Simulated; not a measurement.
The system is CrAuS2.

```
Au Cr S
1.0
     1.77062    1.02227    7.10803
    -1.77062    1.02227    7.10803
     0.00000   -2.04454    7.10803
Au Cr S
1 1 2
Direct
  0.00000 0.00000 0.00000
  0.50000 0.50000 0.50000
  0.10768 0.10768 0.10768
  0.89232 0.89232 0.89232
```

The cell comes from a database or a generator and needn't be the stable form of this composition.

Alike in all runs: program unnamed; functional PBEsol; potentials or basis built-in PAW; cutoff 420 eV (not typed: the program's choice for these potentials); k mesh 7 × 7 × 7; occupations fermi-dirac, width 0.05 eV.

Task: Only the start or the spin constraint differs. Which run ends lowest in energy?
A. collinear spin, ferromagnetic start of up to 3 μB; fixed moment 3
B. collinear spin, ferromagnetic start of up to 2.2 μB; fixed moment 2.2
C. collinear spin, ferromagnetic start of up to 0.8 μB; fixed moment 0.8
D. collinear spin, program default start; fixed moment 0
E. collinear spin, ferromagnetic start of up to 1.5 μB; fixed moment 1.5
F. collinear spin, ferromagnetic start of up to 3.8 μB; fixed moment 3.8

Result: A.

```tsv
start	free energy over the lowest (meV/atom)	net moment (μB)	site or absolute moments (μB)	gap
collinear spin, ferromagnetic start of up to 6 μB; fixed moment 6	1103.9	6.00	Au +0.40; Cr +3.37; S +0.38	-
collinear spin, ferromagnetic start of up to 3 μB; fixed moment 3	0.0	3.00	Au -0.00; Cr +2.66; S -0.04	-
collinear spin, ferromagnetic start of up to 4.5 μB; fixed moment 4.5	445.1	4.50	Au +0.23; Cr +3.05; S +0.15	-
collinear spin, ferromagnetic start of up to 0.8 μB; fixed moment 0.8	211.3	0.80	Au -0.01; Cr +0.74; S -0.01	-
collinear spin, program default start; fixed moment 0	271.6	0.00	-	-
collinear spin, ferromagnetic start of up to 1.5 μB; fixed moment 1.5	172.1	1.50	Au -0.03; Cr +1.59; S -0.08	-
collinear spin, ferromagnetic start of up to 2.2 μB; fixed moment 2.2	87.8	2.20	Au -0.03; Cr +2.17; S -0.08	-
collinear spin, ferromagnetic start of up to 3.8 μB; fixed moment 3.8	200.5	3.80	Au +0.12; Cr +2.88; S +0.06	-
```

All polarised runs hold their moment fixed, so the table maps the energy against it. A still lower state may exist.

Caveats: the total moment is fixed, so each spin has its own Fermi level; a cell with one magnetic atom can't hold antiferromagnetic order, which such compounds often take (some runs).

Cost: 8 timed runs behind this (PBEsol single point; inputs of 4 atoms) took 6.9 to 16 s of wall time each (median 12 s), on one thread of Intel Xeon at 2.3 GHz. Launch command: `dft run input.yaml --threads 1 --pin off --max-ram 3584MiB --backend cpu --events-out ev --progress --plain --runs-dir out`. The hosts were shared with other jobs. The program was a development build.
